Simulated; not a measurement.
# K in [Ar] 4s1: an all-electron calculation

Aim: the levels, the sizes of the orbitals and the parts of the energy of neutral potassium.

The numbers are computed with a radial shooting solver on a logarithmic mesh, Libxc functionals (scalar-relativistic Kohn-Sham, exchange-only PBE, spin-unpolarised, spherical densities, finite nucleus), except any that are marked as measured or tabulated.

## 1. The system

- element: potassium (Z = 19)
- charge: 0
- electrons: 19
- configuration: [Ar] 4s1
- nuclear rms radius: 3.4349 fm

Outer shells as boxes (Hund's rule):

K
```
[Ar] core
4s [↑ ]
```

## 2. The run

The run's settings:

```text
Z 19
configuration [Ar] 4s1 3d0 4p0 5s0 4f0
relativity scalar-relativistic
functional pbe,
spin unpolarised
nucleus finite rms 3.4349 fm
c 137.035999084
```

Launch:

```console
> python run_ks.py task.json out
```

The same process makes all the runs of this session.

Q: Predict the outcome of this run.

As calculated:

```
                        quantity                value
                    total energy   -601.35348 hartree
exchange-correlation share of it               5.42 %
                            −T/E               1.0071
          highest occupied level        4s, -1.920 eV
    most extended occupied level  4s, <r> = 5.15 bohr
 radius at density 0.001 e/bohr³            4.34 bohr
    maxima of the radial density                    3
         ionisation energy, NIST      4.341 (exp.) eV
```

The radial density shows 3 maxima for 4 occupied principal shells; where shells overlap, one shows as a shoulder or not at all. Relativity lifts −T/E to 1.007. Minus the highest eigenvalue, 1.920 eV, is 44 % of the tabulated ionisation energy (4.341 eV); the potential of a semilocal functional falls off too fast, so its top eigenvalue is too shallow. Spin polarisation and multiplet splitting are left out.

**Sources of the measured values.**

NIST reports: ionisation energy of K 4.34066 eV.

Time and hardware: the run behind this took 0.12 s of wall time on one thread (processor not recorded).
